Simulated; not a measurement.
# GeCF (quartet): SPW92, PBE, r2SCAN, PBE0, B3LYP over vertical spin and charge gaps and displaced geometries, cc-pVDZ, part 2 of 3

Gaussian basis; cc-pVDZ, all electrons in the functionals.

## 13. r2SCAN, charge 0, sextet

File in.yaml:

```yaml
crystal:
  periodic: [false, false, false]
  atoms:
    - {symbol: C, position_ang: [0.000000, -1.003813, 1.529108]}
    - {symbol: Ge, position_ang: [0.000000, 0.345191, 0.093628]}
    - {symbol: F, position_ang: [0.000000, -0.685225, -1.324681]}
basis:
  gaussian: {orbitals: cc-pVDZ}
magnetization: {spin_polarized: true, initial_magnetization: 5}
hamiltonian: {xc: {name: r2SCAN}}
output: {forces: true}
```

Started as:

```console
$ dft run in.yaml --threads 1 --pin off --events-out ev --progress --plain --max-ram 2393MiB
```

Log:

```text
Functional definition: r2SCAN
  name "r2SCAN"
  cite "Furness, Kaplan, Ning, Perdew & Sun, J. Phys. Chem. Lett. 11, 8208 (2020) doi:10.1021/acs.jpclett.0c02405"
  cite "Furness, Kaplan, Ning, Perdew & Sun, J. Phys. Chem. Lett. 11, 9248 (2020) doi:10.1021/acs.jpclett.0c03077"
  parent r2scan
  parameter k0 = 0.174
  parameter k1 = 0.065
  parameter a1 = 4.9479
  exchange = r2scan_x(k0 = k0, k1 = k1, a1 = a1)
  correlation = r2scan_c
691 factors; their error is unknown
mean field evaluation 1: about -60258.9338 eV, gradient 1.8e1 eV
mean field evaluation 2: about -60256.1603 eV, gradient 2.9e1 eV
mean field evaluation 4: about -60260.7464 eV, gradient 3.5e0 eV
mean field evaluation 8: about -60260.8366 eV, gradient 8.1e-2 eV
mean field evaluation 16: about -60260.8199 eV, gradient 6.6e-5 eV
mean field -60260.81993189 eV, -2214.5442862461 hartree, gradient 6.6e-5 eV, S^2 8.756465; 0 other end points of the search recorded, 0 dependent functions left out
the calculation of the forces begins
reference -60260.81994130 eV, -2214.5442865918 hartree; 26, 21 occupied and 29, 34 virtual orbitals, 691 factors
Total energy: -60260.81994130 eV, -2214.5442865918 hartree
Atom 0 at     0.000000    -1.003813     1.529108 Å, force    -0.000000     0.176547     0.286918 eV/Å
Atom 1 at     0.000000     0.345191     0.093628 Å, force     0.000000    -0.092930     0.449758 eV/Å
Atom 2 at     0.000000    -0.685225    -1.324681 Å, force    -0.000000    -0.083618    -0.736676 eV/Å
Dipole moment:    -0.000000     0.340155     0.189179 e Å
```

Wall time 2.6 s (1 thread of AMD EPYC 9R14, shared host).

From the report: ⟨S²⟩ of the determinant 8.756 (pure sextet: 8.75).

From charge 0, quartet: +373.4 kJ/mol.

## 14. r2SCAN, charge 1, triplet

in.yaml: that of step 13 with these lines changed.

```diff
@@ -8,3 +8,4 @@
   gaussian: {orbitals: cc-pVDZ}
-magnetization: {spin_polarized: true, initial_magnetization: 5}
+total_charge: 1
+magnetization: {spin_polarized: true, initial_magnetization: 2}
 hamiltonian: {xc: {name: r2SCAN}}
```

Launched as before.

Log:

```text
Functional definition: r2SCAN
  name "r2SCAN"
  cite "Furness, Kaplan, Ning, Perdew & Sun, J. Phys. Chem. Lett. 11, 8208 (2020) doi:10.1021/acs.jpclett.0c02405"
  cite "Furness, Kaplan, Ning, Perdew & Sun, J. Phys. Chem. Lett. 11, 9248 (2020) doi:10.1021/acs.jpclett.0c03077"
  parent r2scan
  parameter k0 = 0.174
  parameter k1 = 0.065
  parameter a1 = 4.9479
  exchange = r2scan_x(k0 = k0, k1 = k1, a1 = a1)
  correlation = r2scan_c
691 factors; their error is unknown
mean field evaluation 1: about -60242.2587 eV, gradient 5.8e1 eV
mean field evaluation 2: about -60005.1392 eV, gradient 1.6e2 eV
mean field evaluation 4: about -60235.1161 eV, gradient 4.7e1 eV
mean field evaluation 8: about -60255.0403 eV, gradient 2.7e-2 eV
mean field evaluation 16: about -60253.8989 eV, gradient 6.7e0 eV
mean field evaluation 32: about -60254.3788 eV, gradient 7.0e-1 eV
mean field -60255.02667446 eV, -2214.3313879625 hartree, gradient 1.7e-5 eV, S^2 2.010080; 9 other end points of the search recorded, 0 dependent functions left out
the calculation of the forces begins
reference -60255.02668276 eV, -2214.3313882675 hartree; 24, 22 occupied and 31, 33 virtual orbitals, 691 factors
Total energy: -60255.02668276 eV, -2214.3313882675 hartree
Atom 0 at     0.000000    -1.003813     1.529108 Å, force     0.000000    -0.606340     0.971870 eV/Å
Atom 1 at     0.000000     0.345191     0.093628 Å, force    -0.000000    -0.125507    -1.551557 eV/Å
Atom 2 at     0.000000    -0.685225    -1.324681 Å, force     0.000000     0.731848     0.579687 eV/Å
Dipole moment:    -0.000000     0.211536     0.589618 e Å
```

Run time: 12 s. Hardware: 1 thread of AMD EPYC 9R14, shared host.

From the report: ⟨S²⟩ of the determinant 2.010 (pure triplet: 2.00).

From charge 0, quartet: +932.3 kJ/mol.

## 15. r2SCAN, charge 1, quintet

in.yaml: that of step 14 with these lines changed.

```diff
@@ -9,4 +9,3 @@
 total_charge: 1
-magnetization: {spin_polarized: true, initial_magnetization: 2}
+magnetization: {spin_polarized: true, initial_magnetization: 4}
 hamiltonian: {xc: {name: r2SCAN}}
-output: {forces: true}
```

Same command.

Log, shortened:

```text
Functional definition: r2SCAN
  name "r2SCAN"
  cite "Furness, Kaplan, Ning, Perdew & Sun, J. Phys. Chem. Lett. 11, 8208 (2020) doi:10.1021/acs.jpclett.0c02405"
  cite "Furness, Kaplan, Ning, Perdew & Sun, J. Phys. Chem. Lett. 11, 9248 (2020) doi:10.1021/acs.jpclett.0c03077"
  parent r2scan
[...]
691 factors; their error is unknown
[...]
mean field -60253.52249809 eV, -2214.2761105005 hartree, gradient 8.0e-5 eV, S^2 6.006843; 0 other end points of the search recorded, 0 dependent functions left out
reference -60253.52250699 eV, -2214.2761108276 hartree; 25, 21 occupied and 30, 34 virtual orbitals, 691 factors
Total energy: -60253.52250699 eV, -2214.2761108276 hartree
```

Run time: 2.4 s. Hardware: 1 thread of AMD EPYC 9R14, shared host.

From the report: ⟨S²⟩ of the determinant 6.007 (pure quintet: 6.00).

From charge 0, quartet: +1077.5 kJ/mol.

## 16. r2SCAN, displaced geometry v1

File in.yaml:

```yaml
crystal:
  periodic: [false, false, false]
  atoms:
    - {symbol: C, position_ang: [-0.008055, -1.000412, 1.546780]}
    - {symbol: Ge, position_ang: [-0.008888, 0.332449, 0.100147]}
    - {symbol: F, position_ang: [0.039076, -0.638657, -1.360776]}
basis:
  gaussian: {orbitals: cc-pVDZ}
magnetization: {spin_polarized: true, initial_magnetization: 3}
hamiltonian: {xc: {name: r2SCAN}}
```

Launched as before.

Log, shortened:

```text
Functional definition: r2SCAN
  name "r2SCAN"
  cite "Furness, Kaplan, Ning, Perdew & Sun, J. Phys. Chem. Lett. 11, 8208 (2020) doi:10.1021/acs.jpclett.0c02405"
  cite "Furness, Kaplan, Ning, Perdew & Sun, J. Phys. Chem. Lett. 11, 9248 (2020) doi:10.1021/acs.jpclett.0c03077"
  parent r2scan
[...]
691 factors; their error is unknown
[...]
mean field -60264.68450912 eV, -2214.6863068398 hartree, gradient 4.1e-5 eV, S^2 3.756170; 0 other end points of the search recorded, 0 dependent functions left out
reference -60264.68451745 eV, -2214.6863071460 hartree; 25, 22 occupied and 30, 33 virtual orbitals, 691 factors
Total energy: -60264.68451745 eV, -2214.6863071460 hartree
```

Wall time 2.7 s (1 thread of AMD EPYC 9R14, shared host).

From the report: ⟨S²⟩ of the determinant 3.756 (pure quartet: 3.75).

From charge 0, quartet: +0.5 kJ/mol.

## 17. r2SCAN, displaced geometry v2

File in.yaml:

```yaml
crystal:
  periodic: [false, false, false]
  atoms:
    - {symbol: C, position_ang: [0.131725, -1.005273, 1.520357]}
    - {symbol: Ge, position_ang: [-0.033150, 0.352105, 0.096471]}
    - {symbol: F, position_ang: [0.043471, -0.710735, -1.330018]}
basis:
  gaussian: {orbitals: cc-pVDZ}
magnetization: {spin_polarized: true, initial_magnetization: 3}
hamiltonian: {xc: {name: r2SCAN}}
```

Same command.

Log, shortened:

```text
Functional definition: r2SCAN
  name "r2SCAN"
  cite "Furness, Kaplan, Ning, Perdew & Sun, J. Phys. Chem. Lett. 11, 8208 (2020) doi:10.1021/acs.jpclett.0c02405"
  cite "Furness, Kaplan, Ning, Perdew & Sun, J. Phys. Chem. Lett. 11, 9248 (2020) doi:10.1021/acs.jpclett.0c03077"
  parent r2scan
[...]
691 factors; their error is unknown
[...]
mean field -60264.69438693 eV, -2214.6866698425 hartree, gradient 3.8e-5 eV, S^2 3.756145; 0 other end points of the search recorded, 0 dependent functions left out
reference -60264.69439525 eV, -2214.6866701484 hartree; 25, 22 occupied and 30, 33 virtual orbitals, 691 factors
Total energy: -60264.69439525 eV, -2214.6866701484 hartree
```

Wall time 2.5 s (1 thread of AMD EPYC 9R14, shared host).

From the report: ⟨S²⟩ of the determinant 3.756 (pure quartet: 3.75).

From charge 0, quartet: -0.5 kJ/mol.

## 18. PBE0, charge 0, quartet

File in.yaml:

```yaml
crystal:
  periodic: [false, false, false]
  atoms:
    - {symbol: C, position_ang: [0.000000, -1.003813, 1.529108]}
    - {symbol: Ge, position_ang: [0.000000, 0.345191, 0.093628]}
    - {symbol: F, position_ang: [0.000000, -0.685225, -1.324681]}
basis:
  gaussian: {orbitals: cc-pVDZ}
magnetization: {spin_polarized: true, initial_magnetization: 3}
hamiltonian: {xc: {name: PBE0}}
output: {forces: true, orbitals: {seedname: orbitals}}
```

The command is unchanged.

Log:

```text
Functional definition: PBE0
  name "PBE0"
  cite "Adamo & Barone, J. Chem. Phys. 110, 6158 (1999) doi:10.1063/1.478522"
  cite "Perdew, Burke & Ernzerhof, Phys. Rev. Lett. 77, 3865 (1996) doi:10.1103/PhysRevLett.77.3865"
  parent pbe
  parameter a = 0.25
  parameter kappa = 0.804
  parameter beta = 0.06672455060314922
  exchange = (1 - a)*pbe_x(kappa = kappa, mu = beta*pi^2/3) + a*exact_x
  correlation = pbe_c(beta = beta)
592 factors; integrals over basis functions are off by at most 7.1e-4 eV
mean field evaluation 1: about -60252.5949 eV, gradient 2.5e1 eV
mean field evaluation 2: about -60245.1930 eV, gradient 4.8e1 eV
mean field evaluation 4: about -60255.4764 eV, gradient 3.0e0 eV
mean field evaluation 8: about -60255.5657 eV, gradient 2.6e-1 eV
mean field evaluation 16: about -60255.5683 eV, gradient 4.2e-4 eV
mean field -60255.56827383 eV, -2214.3512913720 hartree, gradient 2.2e-5 eV, S^2 3.754633; 0 other end points of the search recorded, 0 dependent functions left out
the calculation of the forces begins
reference -60255.56829272 eV, -2214.3512920664 hartree; 25, 22 occupied and 30, 33 virtual orbitals, 592 factors
Total energy: -60255.56829272 eV, -2214.3512920664 hartree
Atom 0 at     0.000000    -1.003813     1.529108 Å, force     0.000000    -0.068240     0.087876 eV/Å
Atom 1 at     0.000000     0.345191     0.093628 Å, force    -0.000000     0.345302     0.313465 eV/Å
Atom 2 at     0.000000    -0.685225    -1.324681 Å, force    -0.000000    -0.277062    -0.401341 eV/Å
Dipole moment:    -0.000000     0.424226     0.078879 e Å
```

It took 1.8 s on 1 thread of AMD EPYC 9R14, shared host.

From the report: ⟨S²⟩ of the determinant 3.755 (pure quartet: 3.75).

## 19. PBE0, charge 0, doublet

in.yaml: that of step 18 with these lines changed.

```diff
@@ -8,4 +8,4 @@
   gaussian: {orbitals: cc-pVDZ}
-magnetization: {spin_polarized: true, initial_magnetization: 3}
+magnetization: {spin_polarized: true, initial_magnetization: 1}
 hamiltonian: {xc: {name: PBE0}}
-output: {forces: true, orbitals: {seedname: orbitals}}
+output: {orbitals: {seedname: orbitals}}
```

Same command.

Log, shortened:

```text
Functional definition: PBE0
  name "PBE0"
  cite "Adamo & Barone, J. Chem. Phys. 110, 6158 (1999) doi:10.1063/1.478522"
  cite "Perdew, Burke & Ernzerhof, Phys. Rev. Lett. 77, 3865 (1996) doi:10.1103/PhysRevLett.77.3865"
  parent pbe
[...]
592 factors; integrals over basis functions are off by at most 7.1e-4 eV
[...]
mean field -60255.17909377 eV, -2214.3369892686 hartree, gradient 3.5e-6 eV, S^2 1.593225; 13 other end points of the search recorded, 0 dependent functions left out
reference -60255.17911187 eV, -2214.3369899338 hartree; 24, 23 occupied and 31, 32 virtual orbitals, 592 factors
Total energy: -60255.17911187 eV, -2214.3369899338 hartree
```

Wall time 15 s (1 thread of AMD EPYC 9R14, shared host).

From the report: ⟨S²⟩ of the determinant 1.593 (pure doublet: 0.75). The determinant is far from a pure spin state, so its energy mixes those of several spin states (harmless only where they are near-degenerate, as at dissociation).

From charge 0, quartet: +37.6 kJ/mol.

## 20. PBE0, charge 0, sextet

in.yaml: that of step 19 with these lines changed.

```diff
@@ -8,4 +8,4 @@
   gaussian: {orbitals: cc-pVDZ}
-magnetization: {spin_polarized: true, initial_magnetization: 1}
+magnetization: {spin_polarized: true, initial_magnetization: 5}
 hamiltonian: {xc: {name: PBE0}}
-output: {orbitals: {seedname: orbitals}}
+output: {forces: true, orbitals: {seedname: orbitals}}
```

Launched as before.

Log:

```text
Functional definition: PBE0
  name "PBE0"
  cite "Adamo & Barone, J. Chem. Phys. 110, 6158 (1999) doi:10.1063/1.478522"
  cite "Perdew, Burke & Ernzerhof, Phys. Rev. Lett. 77, 3865 (1996) doi:10.1103/PhysRevLett.77.3865"
  parent pbe
  parameter a = 0.25
  parameter kappa = 0.804
  parameter beta = 0.06672455060314922
  exchange = (1 - a)*pbe_x(kappa = kappa, mu = beta*pi^2/3) + a*exact_x
  correlation = pbe_c(beta = beta)
592 factors; integrals over basis functions are off by at most 7.1e-4 eV
mean field evaluation 1: about -60249.8647 eV, gradient 1.6e1 eV
mean field evaluation 2: about -60249.5679 eV, gradient 2.0e1 eV
mean field evaluation 4: about -60251.4713 eV, gradient 1.9e0 eV
mean field evaluation 8: about -60251.5413 eV, gradient 2.3e-1 eV
mean field evaluation 16: about -60251.5418 eV, gradient 1.9e-4 eV
mean field -60251.54178239 eV, -2214.2033205410 hartree, gradient 6.7e-5 eV, S^2 8.753980; 0 other end points of the search recorded, 0 dependent functions left out
the calculation of the forces begins
reference -60251.54180365 eV, -2214.2033213224 hartree; 26, 21 occupied and 29, 34 virtual orbitals, 592 factors
Total energy: -60251.54180365 eV, -2214.2033213224 hartree
Atom 0 at     0.000000    -1.003813     1.529108 Å, force     0.000000     0.228346     0.248256 eV/Å
Atom 1 at     0.000000     0.345191     0.093628 Å, force     0.000000    -0.196732     0.438387 eV/Å
Atom 2 at     0.000000    -0.685225    -1.324681 Å, force    -0.000000    -0.031614    -0.686643 eV/Å
Dipole moment:    -0.000000     0.367520     0.186732 e Å
```

It took 1.8 s on 1 thread of AMD EPYC 9R14, shared host.

From the report: ⟨S²⟩ of the determinant 8.754 (pure sextet: 8.75).

From charge 0, quartet: +388.5 kJ/mol.

## 21. PBE0, charge 1, triplet

in.yaml: that of step 20 with these lines changed.

```diff
@@ -8,3 +8,4 @@
   gaussian: {orbitals: cc-pVDZ}
-magnetization: {spin_polarized: true, initial_magnetization: 5}
+total_charge: 1
+magnetization: {spin_polarized: true, initial_magnetization: 2}
 hamiltonian: {xc: {name: PBE0}}
```

Launched as before.

Log:

```text
Functional definition: PBE0
  name "PBE0"
  cite "Adamo & Barone, J. Chem. Phys. 110, 6158 (1999) doi:10.1063/1.478522"
  cite "Perdew, Burke & Ernzerhof, Phys. Rev. Lett. 77, 3865 (1996) doi:10.1103/PhysRevLett.77.3865"
  parent pbe
  parameter a = 0.25
  parameter kappa = 0.804
  parameter beta = 0.06672455060314922
  exchange = (1 - a)*pbe_x(kappa = kappa, mu = beta*pi^2/3) + a*exact_x
  correlation = pbe_c(beta = beta)
592 factors; integrals over basis functions are off by at most 7.1e-4 eV
mean field evaluation 1: about -60234.8768 eV, gradient 5.5e1 eV
mean field evaluation 2: about -60031.8872 eV, gradient 1.7e2 eV
mean field evaluation 4: about -60234.4968 eV, gradient 3.8e1 eV
mean field evaluation 8: about -60245.9127 eV, gradient 5.3e-1 eV
mean field evaluation 16: about -60245.9341 eV, gradient 4.7e-2 eV
mean field evaluation 32: about -60245.5701 eV, gradient 2.9e0 eV
mean field -60245.93447805 eV, -2213.9972559071 hartree, gradient 1.6e-5 eV, S^2 2.009984; 5 other end points of the search recorded, 0 dependent functions left out
the calculation of the forces begins
reference -60245.93449777 eV, -2213.9972566318 hartree; 24, 22 occupied and 31, 33 virtual orbitals, 592 factors
Total energy: -60245.93449777 eV, -2213.9972566318 hartree
Atom 0 at     0.000000    -1.003813     1.529108 Å, force     0.000000    -0.822468     1.121328 eV/Å
Atom 1 at     0.000000     0.345191     0.093628 Å, force    -0.000000     0.078391    -1.823273 eV/Å
Atom 2 at     0.000000    -0.685225    -1.324681 Å, force    -0.000000     0.744077     0.701944 eV/Å
Dipole moment:    -0.000000     0.223956     0.622357 e Å
```

Run time: 3 s. Hardware: 1 thread of AMD EPYC 9R14, shared host.

From the report: ⟨S²⟩ of the determinant 2.010 (pure triplet: 2.00).

From charge 0, quartet: +929.5 kJ/mol.

## 22. PBE0, charge 1, quintet

in.yaml: that of step 21 with these lines changed.

```diff
@@ -9,4 +9,4 @@
 total_charge: 1
-magnetization: {spin_polarized: true, initial_magnetization: 2}
+magnetization: {spin_polarized: true, initial_magnetization: 4}
 hamiltonian: {xc: {name: PBE0}}
-output: {forces: true, orbitals: {seedname: orbitals}}
+output: {orbitals: {seedname: orbitals}}
```

Same command.

Log, shortened:

```text
Functional definition: PBE0
  name "PBE0"
  cite "Adamo & Barone, J. Chem. Phys. 110, 6158 (1999) doi:10.1063/1.478522"
  cite "Perdew, Burke & Ernzerhof, Phys. Rev. Lett. 77, 3865 (1996) doi:10.1103/PhysRevLett.77.3865"
  parent pbe
[...]
592 factors; integrals over basis functions are off by at most 7.1e-4 eV
[...]
mean field -60244.25727469 eV, -2213.9356198205 hartree, gradient 1.5e-5 eV, S^2 6.005387; 0 other end points of the search recorded, 0 dependent functions left out
reference -60244.25729579 eV, -2213.9356205961 hartree; 25, 21 occupied and 30, 34 virtual orbitals, 592 factors
Total energy: -60244.25729579 eV, -2213.9356205961 hartree
```

Wall time 1.6 s (1 thread of AMD EPYC 9R14, shared host).

From the report: ⟨S²⟩ of the determinant 6.005 (pure quintet: 6.00).

From charge 0, quartet: +1091.3 kJ/mol.

(Part 2 of 3 ends here.)
